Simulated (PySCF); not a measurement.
# CsSi (quartet): changing the method

Aim: see what other levels and later steps give for CsSi (quartet).

The runs use PySCF 2.14.0; each script names its method and basis.

7 further runs of the same task are left out: 3 for a known fault of the program, 4 that didn't finish.

## Step 1: Starting geometry

CsSi (quartet): 2 atoms, charge 0, spin multiplicity 4.

Bond lengths: Cs1–Si2 3.320 Å.

## Step 2: The run that the others are compared with

input.py reads:

```python
from pyscf import gto, dft

mol = gto.M(
    atom='Cs 0 0 0; Si 0 0 3.32',
    basis='lanl2dz',
    ecp={'Cs': 'lanl2dz', 'Si': 'lanl2dz'},
    charge=0,
    spin=3,
    verbose=4,
)
mf = dft.UKS(mol, xc='wb97x')
mf.kernel()
mf.dip_moment()
print('orbital energies (hartree):', [e[max(0, n-3):n+3].round(4) for e, n in zip(mf.mo_energy, mol.nelec)])
```

Started as:

```sh
> OMP_NUM_THREADS=1 python input.py
```

The log of this run is left out.

Base result: E(SCF) = -23.666504 Eh, 10 cycles, ⟨S²⟩ = 3.752, μ = 13.15 D.

The bond length is a typed value, not an optimised one. The quartet is typed in the script; nothing here shows that it is the ground state.

## Step 3: Geometry optimisation

Variant 1 changes step after the SCF: none → optimize.

input.py: that of step 2 with these lines changed.

```diff
@@ -1,2 +1,3 @@
 from pyscf import gto, dft
+from pyscf.geomopt.geometric_solver import optimize
 
@@ -12,3 +13,7 @@
 mf.kernel()
-mf.dip_moment()
+g = mf.nuc_grad_method()
+g.grid_response = True
+mol_eq = optimize(g.as_scanner(), maxsteps=30)
+print('optimised geometry (angstrom)')
+print(mol_eq.tostring('raw'))
 print('orbital energies (hartree):', [e[max(0, n-3):n+3].round(4) for e, n in zip(mf.mo_energy, mol.nelec)])
```

Started as:

```sh
> OMP_NUM_THREADS=1 python input.py
```

Output:

```text
PySCF version 2.14.0

[INPUT] verbose = 4
[INPUT] num. atoms = 2
[INPUT] num. electrons = 13
[INPUT] charge = 0
[INPUT] spin (= nelec alpha-beta = 2S) = 3
[INPUT] symmetry False subgroup None
[INPUT] Mole.unit = angstrom
[INPUT] Symbol           X                Y                Z      unit          X                Y                Z       unit  Magmom
[INPUT]  1 Cs     0.000000000000   0.000000000000   0.000000000000 AA    0.000000000000   0.000000000000   0.000000000000 Bohr   0.0
[INPUT]  2 Si     0.000000000000   0.000000000000   3.320000000000 AA    0.000000000000   0.000000000000   6.273890733556 Bohr   0.0

nuclear repulsion = 5.73806614250602
number of shells = 9
number of NR pGTOs = 35
number of NR cGTOs = 20
basis = lanl2dz
ecp = {'Cs': 'lanl2dz', 'Si': 'lanl2dz'}

******** <class 'pyscf.dft.uks.UKS'> ********
method = UKS
initial guess = minao
damping factor = 0
level_shift factor = 0
DIIS = <class 'pyscf.scf.diis.CDIIS'>
diis_start_cycle = 1
diis_space = 8
diis_damp = 0
SCF conv_tol = 1e-09
SCF conv_tol_grad = None
SCF max_cycles = 50
direct_scf = True
direct_scf_tol = 1e-13
number electrons alpha = 8  beta = 5
XC library pyscf.dft.libxc version 7.0.0
    S. Lehtola, C. Steigemann, M. J.T. Oliveira, and M. A.L. Marques.,  SoftwareX 7, 1–5 (2018)
XC functionals = wb97x
    J.-D. Chai and M. Head-Gordon.,  J. Chem. Phys. 128, 084106 (2008)
radial grids:
    Treutler-Ahlrichs [JCP 102, 346 (1995); DOI:10.1063/1.469408] (M4) radial grids

becke partition: Becke, JCP 88, 2547 (1988); DOI:10.1063/1.454033
pruning grids: <function nwchem_prune>
grids dens level: 3
symmetrized grids: False
atomic radii adjust function: <function treutler_atomic_radii_adjust>
small_rho_cutoff = 0
Set gradient conv threshold to 3.16228e-05
tot grids = 42888
init E= -22.7041329870398
[... the frontier-level lines of each cycle are left out ...]

cycle= 1 E= -23.3013040531416  delta_E= -0.597  |g|= 0.301  |ddm|= 2.07
cycle= 2 E= -23.6171089832131  delta_E= -0.316  |g|= 0.21  |ddm|=  1.4
cycle= 3 E= -23.6586374618102  delta_E= -0.0415  |g|= 0.0698  |ddm|=  0.3
cycle= 4 E= -23.6659189513696  delta_E= -0.00728  |g|= 0.01  |ddm|= 0.192
cycle= 5 E= -23.6664218958807  delta_E= -0.000503  |g|= 0.00375  |ddm|= 0.056
cycle= 6 E= -23.6665007354444  delta_E= -7.88e-05  |g|= 0.000733  |ddm|= 0.0248
cycle= 7 E= -23.6665035647743  delta_E= -2.83e-06  |g|= 0.000251  |ddm|= 0.00477
cycle= 8 E= -23.6665040696663  delta_E= -5.05e-07  |g|= 8.22e-05  |ddm|= 0.00216
cycle= 9 E= -23.6665041355127  delta_E= -6.58e-08  |g|= 1.27e-05  |ddm|= 0.00101
cycle= 10 E= -23.6665041362473  delta_E= -7.35e-10  |g|= 3.36e-06  |ddm|= 8.91e-05
Extra cycle  E= -23.6665041362863  delta_E= -3.9e-11  |g|= 1.33e-06  |ddm|= 1.62e-05
converged SCF energy = -23.6665041362863  <S^2> = 3.7516503  2S+1 = 4.0008251
Create scanner for <class 'pyscf.grad.uks.Gradients'>
Create scanner for <class 'pyscf.dft.uks.UKS'>
input.py

Current date and time:

#|     Arguments passed to driver run_optimizer():      |#
logIni                    <dir>
maxiter                   30
----------------------------------------------------------
Custom engine selected.
Bonds will be generated from interatomic distances less than 1.20 times sum of covalent radii
6 internal coordinates being used (instead of 6 Cartesians)
Internal coordinate system (atoms numbered from 1):
Distance 1-2
Translation-X 1-2
Translation-Y 1-2
Translation-Z 1-2
Rotation-A 1-2
Rotation-B 1-2
Rotation-C 1-2
> ===== Optimization Info: ====
> Job type: Energy minimization
> Maximum number of optimization cycles: 30
> Initial / maximum trust radius (Angstrom): 0.100 / 0.300
> Convergence Criteria:
> Will converge when all 5 criteria are reached:
>  |Delta-E| < 1.00e-06
>  RMS-Grad  < 3.00e-04
>  Max-Grad  < 4.50e-04
>  RMS-Disp  < 1.20e-03
>  Max-Disp  < 1.80e-03
> === End Optimization Info ===

Geometry optimization cycle 1
Cartesian coordinates (Angstrom)
 Atom        New coordinates             dX        dY        dZ
  Cs   0.000000   0.000000   0.000000    0.000000  0.000000  0.000000
  Si   0.000000   0.000000   3.320000    0.000000  0.000000  0.000000

WARN: Mole.unit (angstrom) is changed to Bohr

New geometry
   1 Cs     0.000000000000   0.000000000000   0.000000000000 AA    0.000000000000   0.000000000000   0.000000000000 Bohr
   2 Si     0.000000000000   0.000000000000   3.320000000000 AA    0.000000000000   0.000000000000   6.273890733556 Bohr

******** <class 'pyscf.scf.hf.UKS_Scanner'> ********
method = UKS_Scanner
initial guess = minao
damping factor = 0
level_shift factor = 0
DIIS = <class 'pyscf.scf.diis.CDIIS'>
diis_start_cycle = 1
diis_space = 8
diis_damp = 0
SCF conv_tol = 1e-09
SCF conv_tol_grad = None
SCF max_cycles = 50
direct_scf = True
direct_scf_tol = 1e-13
number electrons alpha = 8  beta = 5
XC library pyscf.dft.libxc version 7.0.0
    S. Lehtola, C. Steigemann, M. J.T. Oliveira, and M. A.L. Marques.,  SoftwareX 7, 1–5 (2018)
XC functionals = wb97x
    J.-D. Chai and M. Head-Gordon.,  J. Chem. Phys. 128, 084106 (2008)
radial grids:
    Treutler-Ahlrichs [JCP 102, 346 (1995); DOI:10.1063/1.469408] (M4) radial grids

becke partition: Becke, JCP 88, 2547 (1988); DOI:10.1063/1.454033
pruning grids: <function nwchem_prune>
grids dens level: 3
symmetrized grids: False
atomic radii adjust function: <function treutler_atomic_radii_adjust>
small_rho_cutoff = 0
Set gradient conv threshold to 3.16228e-05
tot grids = 42888
init E= -23.6665041362863
cycle= 1 E= -23.6665041362956  delta_E= -9.32e-12  |g|= 7.15e-07  |ddm|= 7.23e-06
Extra cycle  E= -23.6665041362985  delta_E= -2.85e-12  |g|= 4.09e-07  |ddm|= 3.8e-06
converged SCF energy = -23.6665041362985  <S^2> = 3.7516503  2S+1 = 4.0008251

******** <class 'pyscf.grad.rhf.Gradients_Scanner'> for <class 'pyscf.scf.hf.UKS_Scanner'> ********
unit = Eh/Bohr
grid_response = True
--------------- UKS_Scanner gradients ---------------
         x                y                z
0 Cs    -0.0000000000     0.0000000000     0.0096274466
1 Si     0.0000000000    -0.0000000000    -0.0096274466
----------------------------------------------
cycle 1: E = -23.6665041363  dE = -23.6665  norm(grad) = 0.0136153
Step    0 : Gradient = 9.627e-03/9.627e-03 (rms/max) Energy = -23.6665041363
Hessian Eigenvalues: 2.33064e-02 5.00000e-02 5.00000e-02 ... 5.00000e-02 5.00000e-02 5.00000e-02

Geometry optimization cycle 2
Cartesian coordinates (Angstrom)
 Atom        New coordinates             dX        dY        dZ
  Cs   0.000000  -0.000000  -0.109297    0.000000 -0.000000 -0.109297
  Si  -0.000000   0.000000   3.429297   -0.000000  0.000000  0.109297
New geometry
   1 Cs     0.000000000000  -0.000000000000  -0.109296717348 AA    0.000000000000  -0.000000000000  -0.206540862101 Bohr
   2 Si    -0.000000000000   0.000000000000   3.429296717348 AA   -0.000000000000   0.000000000000   6.480431595657 Bohr

******** <class 'pyscf.scf.hf.UKS_Scanner'> ********
method = UKS_Scanner
initial guess = minao
damping factor = 0
level_shift factor = 0
DIIS = <class 'pyscf.scf.diis.CDIIS'>
diis_start_cycle = 1
diis_space = 8
diis_damp = 0
SCF conv_tol = 1e-09
SCF conv_tol_grad = None
SCF max_cycles = 50
direct_scf = True
direct_scf_tol = 1e-13
number electrons alpha = 8  beta = 5
XC library pyscf.dft.libxc version 7.0.0
    S. Lehtola, C. Steigemann, M. J.T. Oliveira, and M. A.L. Marques.,  SoftwareX 7, 1–5 (2018)
XC functionals = wb97x
    J.-D. Chai and M. Head-Gordon.,  J. Chem. Phys. 128, 084106 (2008)
radial grids:
    Treutler-Ahlrichs [JCP 102, 346 (1995); DOI:10.1063/1.469408] (M4) radial grids

becke partition: Becke, JCP 88, 2547 (1988); DOI:10.1063/1.454033
pruning grids: <function nwchem_prune>
grids dens level: 3
symmetrized grids: False
atomic radii adjust function: <function treutler_atomic_radii_adjust>
small_rho_cutoff = 0
Set gradient conv threshold to 3.16228e-05
tot grids = 42888
init E= -23.6725634009108
cycle= 1 E= -23.6678193934167  delta_E= 0.00474  |g|= 0.00343  |ddm|= 0.0751
cycle= 2 E= -23.6678492312516  delta_E= -2.98e-05  |g|= 0.0012  |ddm|= 0.0135
cycle= 3 E= -23.6678571020728  delta_E= -7.87e-06  |g|= 0.000441  |ddm|= 0.00772
cycle= 4 E= -23.6678586863646  delta_E= -1.58e-06  |g|= 0.000109  |ddm|= 0.00429
cycle= 5 E= -23.6678588046589  delta_E= -1.18e-07  |g|= 3.72e-05  |ddm|= 0.00105
cycle= 6 E= -23.6678588196976  delta_E= -1.5e-08  |g|= 4.95e-06  |ddm|= 0.000446
cycle= 7 E= -23.6678588198566  delta_E= -1.59e-10  |g|= 8.62e-07  |ddm|= 4.09e-05
Extra cycle  E= -23.66785881986  delta_E= -3.4e-12  |g|= 3.95e-07  |ddm|= 4.69e-06
converged SCF energy = -23.66785881986  <S^2> = 3.7515622  2S+1 = 4.000781

******** <class 'pyscf.grad.rhf.Gradients_Scanner'> for <class 'pyscf.scf.hf.UKS_Scanner'> ********
unit = Eh/Bohr
grid_response = True
--------------- UKS_Scanner gradients ---------------
         x                y                z
0 Cs     0.0000000000    -0.0000000000    -0.0019410309
1 Si    -0.0000000000     0.0000000000     0.0019410309
----------------------------------------------
cycle 2: E = -23.6678588199  dE = -0.00135468  norm(grad) = 0.00274503
Step    1 : Displace = 1.093e-01/1.093e-01 (rms/max) Trust = 1.000e-01 (=) Grad = 1.941e-03/1.941e-03 (rms/max) E (change) = -23.6678588199 (-1.355e-03) Quality = 0.681
Hessian Eigenvalues: 2.80053e-02 5.00000e-02 5.00000e-02 ... 5.00000e-02 5.00000e-02 5.00000e-02

Geometry optimization cycle 3
Cartesian coordinates (Angstrom)
 Atom        New coordinates             dX        dY        dZ
  Cs   0.000000   0.000000  -0.090958    0.000000  0.000000  0.018338
  Si  -0.000000  -0.000000   3.410958   -0.000000 -0.000000 -0.018338
New geometry
   1 Cs     0.000000000000   0.000000000000  -0.090958236146 AA    0.000000000000   0.000000000000  -0.171886155089 Bohr
   2 Si    -0.000000000000  -0.000000000000   3.410958236146 AA   -0.000000000000  -0.000000000000   6.445776888645 Bohr

******** <class 'pyscf.scf.hf.UKS_Scanner'> ********
method = UKS_Scanner
initial guess = minao
damping factor = 0
level_shift factor = 0
DIIS = <class 'pyscf.scf.diis.CDIIS'>
diis_start_cycle = 1
diis_space = 8
diis_damp = 0
SCF conv_tol = 1e-09
SCF conv_tol_grad = None
SCF max_cycles = 50
direct_scf = True
direct_scf_tol = 1e-13
number electrons alpha = 8  beta = 5
XC library pyscf.dft.libxc version 7.0.0
    S. Lehtola, C. Steigemann, M. J.T. Oliveira, and M. A.L. Marques.,  SoftwareX 7, 1–5 (2018)
XC functionals = wb97x
    J.-D. Chai and M. Head-Gordon.,  J. Chem. Phys. 128, 084106 (2008)
radial grids:
    Treutler-Ahlrichs [JCP 102, 346 (1995); DOI:10.1063/1.469408] (M4) radial grids

becke partition: Becke, JCP 88, 2547 (1988); DOI:10.1063/1.454033
pruning grids: <function nwchem_prune>
grids dens level: 3
symmetrized grids: False
atomic radii adjust function: <function treutler_atomic_radii_adjust>
small_rho_cutoff = 0
Set gradient conv threshold to 3.16228e-05
tot grids = 42888
init E= -23.6680629831811
cycle= 1 E= -23.6679364265273  delta_E= 0.000127  |g|= 0.000549  |ddm|= 0.0114
cycle= 2 E= -23.6679373485267  delta_E= -9.22e-07  |g|= 0.000223  |ddm|= 0.00229
cycle= 3 E= -23.667937621819  delta_E= -2.73e-07  |g|= 8e-05  |ddm|= 0.00144
cycle= 4 E= -23.6679376743503  delta_E= -5.25e-08  |g|= 2.16e-05  |ddm|= 0.000745
cycle= 5 E= -23.6679376788267  delta_E= -4.48e-09  |g|= 8.62e-06  |ddm|= 0.000196
cycle= 6 E= -23.6679376795893  delta_E= -7.63e-10  |g|= 1.59e-06  |ddm|= 9.44e-05
Extra cycle  E= -23.6679376796018  delta_E= -1.26e-11  |g|= 8.47e-07  |ddm|= 7.34e-06
converged SCF energy = -23.6679376796018  <S^2> = 3.7515755  2S+1 = 4.0007877

******** <class 'pyscf.grad.rhf.Gradients_Scanner'> for <class 'pyscf.scf.hf.UKS_Scanner'> ********
unit = Eh/Bohr
grid_response = True
--------------- UKS_Scanner gradients ---------------
         x                y                z
0 Cs    -0.0000000000    -0.0000000000    -0.0004753230
1 Si     0.0000000000     0.0000000000     0.0004753230
----------------------------------------------
cycle 3: E = -23.6679376796  dE = -7.88597e-05  norm(grad) = 0.000672208
Step    2 : Displace = 1.834e-02/1.834e-02 (rms/max) Trust = 1.000e-01 (=) Grad = 4.753e-04/4.753e-04 (rms/max) E (change) = -23.6679376796 (-7.886e-05) Quality = 1.172
Hessian Eigenvalues: 2.11473e-02 5.00000e-02 5.00000e-02 ... 5.00000e-02 5.00000e-02 5.00000e-02

Geometry optimization cycle 4
Cartesian coordinates (Angstrom)
 Atom        New coordinates             dX        dY        dZ
  Cs   0.000000   0.000000  -0.085011    0.000000  0.000000  0.005947
  Si  -0.000000  -0.000000   3.405011   -0.000000 -0.000000 -0.005947
New geometry
   1 Cs     0.000000000000   0.000000000000  -0.085011142504 AA    0.000000000000   0.000000000000  -0.160647776869 Bohr
   2 Si    -0.000000000000  -0.000000000000   3.405011142504 AA   -0.000000000000  -0.000000000000   6.434538510426 Bohr

******** <class 'pyscf.scf.hf.UKS_Scanner'> ********
method = UKS_Scanner
initial guess = minao
damping factor = 0
level_shift factor = 0
DIIS = <class 'pyscf.scf.diis.CDIIS'>
diis_start_cycle = 1
diis_space = 8
diis_damp = 0
SCF conv_tol = 1e-09
SCF conv_tol_grad = None
SCF max_cycles = 50
direct_scf = True
direct_scf_tol = 1e-13
number electrons alpha = 8  beta = 5
XC library pyscf.dft.libxc version 7.0.0
    S. Lehtola, C. Steigemann, M. J.T. Oliveira, and M. A.L. Marques.,  SoftwareX 7, 1–5 (2018)
XC functionals = wb97x
    J.-D. Chai and M. Head-Gordon.,  J. Chem. Phys. 128, 084106 (2008)
radial grids:
    Treutler-Ahlrichs [JCP 102, 346 (1995); DOI:10.1063/1.469408] (M4) radial grids

becke partition: Becke, JCP 88, 2547 (1988); DOI:10.1063/1.454033
pruning grids: <function nwchem_prune>
grids dens level: 3
symmetrized grids: False
atomic radii adjust function: <function treutler_atomic_radii_adjust>
small_rho_cutoff = 0
Set gradient conv threshold to 3.16228e-05
tot grids = 42888
init E= -23.6679468173279
cycle= 1 E= -23.6679416144861  delta_E= 5.2e-06  |g|= 0.000177  |ddm|= 0.00377
cycle= 2 E= -23.6679417065283  delta_E= -9.2e-08  |g|= 6.94e-05  |ddm|= 0.000734
cycle= 3 E= -23.667941733205  delta_E= -2.67e-08  |g|= 2.5e-05  |ddm|= 0.000453
cycle= 4 E= -23.6679417383821  delta_E= -5.18e-09  |g|= 6.52e-06  |ddm|= 0.00024
cycle= 5 E= -23.6679417387937  delta_E= -4.12e-10  |g|= 2.49e-06  |ddm|= 6.06e-05
Extra cycle  E= -23.6679417388336  delta_E= -3.98e-11  |g|= 1.49e-06  |ddm|= 1.17e-05
converged SCF energy = -23.6679417388336  <S^2> = 3.75158  2S+1 = 4.0007899

******** <class 'pyscf.grad.rhf.Gradients_Scanner'> for <class 'pyscf.scf.hf.UKS_Scanner'> ********
unit = Eh/Bohr
grid_response = True
--------------- UKS_Scanner gradients ---------------
         x                y                z
0 Cs     0.0000000000     0.0000000000     0.0001017155
1 Si    -0.0000000000    -0.0000000000    -0.0001017155
----------------------------------------------
cycle 4: E = -23.6679417388  dE = -4.05923e-06  norm(grad) = 0.000143847
Step    3 : Displace = 5.947e-03/5.947e-03 (rms/max) Trust = 1.414e-01 (+) Grad = 1.017e-04/1.017e-04 (rms/max) E (change) = -23.6679417388 (-4.059e-06) Quality = 0.760
Hessian Eigenvalues: 2.56727e-02 5.00000e-02 5.00000e-02 ... 5.00000e-02 5.00000e-02 5.00000e-02

Geometry optimization cycle 5
Cartesian coordinates (Angstrom)
 Atom        New coordinates             dX        dY        dZ
  Cs  -0.000000   0.000000  -0.086059   -0.000000 -0.000000 -0.001048
  Si   0.000000  -0.000000   3.406059    0.000000  0.000000  0.001048
New geometry
   1 Cs    -0.000000000000   0.000000000000  -0.086059446047 AA   -0.000000000000   0.000000000000  -0.162628783460 Bohr
   2 Si     0.000000000000  -0.000000000000   3.406059446047 AA    0.000000000000  -0.000000000000   6.436519517016 Bohr

******** <class 'pyscf.scf.hf.UKS_Scanner'> ********
method = UKS_Scanner
initial guess = minao
damping factor = 0
level_shift factor = 0
DIIS = <class 'pyscf.scf.diis.CDIIS'>
diis_start_cycle = 1
diis_space = 8
diis_damp = 0
SCF conv_tol = 1e-09
SCF conv_tol_grad = None
SCF max_cycles = 50
direct_scf = True
direct_scf_tol = 1e-13
number electrons alpha = 8  beta = 5
XC library pyscf.dft.libxc version 7.0.0
    S. Lehtola, C. Steigemann, M. J.T. Oliveira, and M. A.L. Marques.,  SoftwareX 7, 1–5 (2018)
XC functionals = wb97x
    J.-D. Chai and M. Head-Gordon.,  J. Chem. Phys. 128, 084106 (2008)
radial grids:
    Treutler-Ahlrichs [JCP 102, 346 (1995); DOI:10.1063/1.469408] (M4) radial grids

becke partition: Becke, JCP 88, 2547 (1988); DOI:10.1063/1.454033
pruning grids: <function nwchem_prune>
grids dens level: 3
symmetrized grids: False
atomic radii adjust function: <function treutler_atomic_radii_adjust>
small_rho_cutoff = 0
Set gradient conv threshold to 3.16228e-05
tot grids = 42888
init E= -23.6679435317855
cycle= 1 E= -23.6679418337215  delta_E= 1.7e-06  |g|= 3.1e-05  |ddm|= 0.000667
cycle= 2 E= -23.6679418364412  delta_E= -2.72e-09  |g|= 1.18e-05  |ddm|= 0.000127
cycle= 3 E= -23.6679418371946  delta_E= -7.53e-10  |g|= 4.18e-06  |ddm|= 7.65e-05
Extra cycle  E= -23.6679418372918  delta_E= -9.72e-11  |g|= 2.42e-06  |ddm|= 2.07e-05
converged SCF energy = -23.6679418372918  <S^2> = 3.7515795  2S+1 = 4.0007897

******** <class 'pyscf.grad.rhf.Gradients_Scanner'> for <class 'pyscf.scf.hf.UKS_Scanner'> ********
unit = Eh/Bohr
grid_response = True
--------------- UKS_Scanner gradients ---------------
         x                y                z
0 Cs     0.0000000000     0.0000000000    -0.0000018121
1 Si    -0.0000000000    -0.0000000000     0.0000018121
----------------------------------------------
cycle 5: E = -23.6679418373  dE = -9.84582e-08  norm(grad) = 2.56271e-06
Step    4 : Displace = 1.048e-03/1.048e-03 (rms/max) Trust = 2.000e-01 (+) Grad = 1.812e-06/1.812e-06 (rms/max) E (change) = -23.6679418373 (-9.846e-08) Quality = 0.489
Hessian Eigenvalues: 2.56727e-02 5.00000e-02 5.00000e-02 ... 5.00000e-02 5.00000e-02 5.00000e-02
Converged! =D

    #| If this code has benefited your research, please support us by citing: |#
    #| Wang, L.-P.; Song, C.C. (2016) "Geometry optimization made simple with |#
    #| translation and rotation coordinates", J. Chem, Phys. 144, 214108.     |#
    #|                                     |#
optimised geometry (angstrom)
Cs         -0.00000000        0.00000000       -0.08605945
Si          0.00000000       -0.00000000        3.40605945
orbital energies (hartree): [array([-0.1878, -0.1866, -0.1866, -0.0115,  0.0188,  0.0188]), array([-0.6608, -0.6585, -0.3474,  0.0161,  0.0454,  0.0454])]
```

It took 9.4 s on 1 thread of Arm Neoverse N1, shared host.

This run: at the starting geometry E(SCF) = -23.666504 Eh (no change), 10 cycles, ⟨S²⟩ = 3.752, optimised bond 3.492 Å in 5 steps; the optimisation lowers the energy by 0.039 eV.

Step by step:

| step | energy from step 1 (hartree) |
| --- | --- |
| 1 | 0.000000 |
| 2 | -0.001355 |
| 3 | -0.001434 |
| 4 | -0.001438 |
| 5 | -0.001438 |

The bond:

| bond | before (Å) | after (Å) | change (Å) |
| --- | --- | --- | --- |
| Cs1–Si2 | 3.320 | 3.492 | +0.172 |

## Step 4: Blyp

Variant 2 changes functional: wb97x → blyp.

input.py: that of step 2 with these lines changed.

```diff
@@ -10,3 +10,3 @@
 )
-mf = dft.UKS(mol, xc='wb97x')
+mf = dft.UKS(mol, xc='blyp')
 mf.kernel()
```

Started as:

```sh
> OMP_NUM_THREADS=1 python input.py
```

Output:

```text
[... 37 set-up lines left out, the same as in an earlier log ...]
XC functionals = blyp
    A. D. Becke.,  Phys. Rev. A 38, 3098 (1988)
    C. Lee, W. Yang, and R. G. Parr.,  Phys. Rev. B 37, 785 (1988)
    B. Miehlich, A. Savin, H. Stoll, and H. Preuss.,  Chem. Phys. Lett. 157, 200 (1989)
[... 11 set-up lines left out, the same as in an earlier log ...]
init E= -22.7600151289295
[... the frontier-level lines of each cycle are left out ...]

cycle= 1 E= -23.4524221182576  delta_E= -0.692  |g|= 0.267  |ddm|= 1.95
cycle= 2 E= -23.521862656541  delta_E= -0.0694  |g|= 0.228  |ddm|= 1.24
cycle= 3 E= -23.6040024576499  delta_E= -0.0821  |g|= 0.0403  |ddm|= 0.533
cycle= 4 E= -23.6066470697695  delta_E= -0.00264  |g|= 0.0329  |ddm|= 0.339
cycle= 5 E= -23.6095889872705  delta_E= -0.00294  |g|= 0.00508  |ddm|= 0.115
cycle= 6 E= -23.6096441823404  delta_E= -5.52e-05  |g|= 0.00163  |ddm|= 0.0131
cycle= 7 E= -23.6096514867333  delta_E= -7.3e-06  |g|= 0.000176  |ddm|= 0.00584
cycle= 8 E= -23.6096515771131  delta_E= -9.04e-08  |g|= 2.61e-06  |ddm|= 0.00077
cycle= 9 E= -23.6096515771286  delta_E= -1.54e-11  |g|= 1.47e-06  |ddm|= 1.75e-05
Extra cycle  E= -23.6096515770908  delta_E= 3.77e-11  |g|= 3.97e-06  |ddm|= 2.23e-05
converged SCF energy = -23.6096515770908  <S^2> = 3.7506797  2S+1 = 4.0003398
Dipole moment(X, Y, Z, Debye): -0.00000,  0.00000, -8.96439
orbital energies (hartree): [array([-0.1051, -0.0953, -0.0953, -0.0693, -0.0193, -0.0193]), array([-0.5065, -0.5061, -0.2582, -0.0783, -0.0418, -0.0418])]
```

Run time: 1.9 s. Hardware: 1 thread of Arm Neoverse N1, shared host.

Outcome: E(SCF) = -23.609652 Eh, 9 cycles, ⟨S²⟩ = 3.751, μ = 8.96 D.

(Part 1 of 2 ends here.)
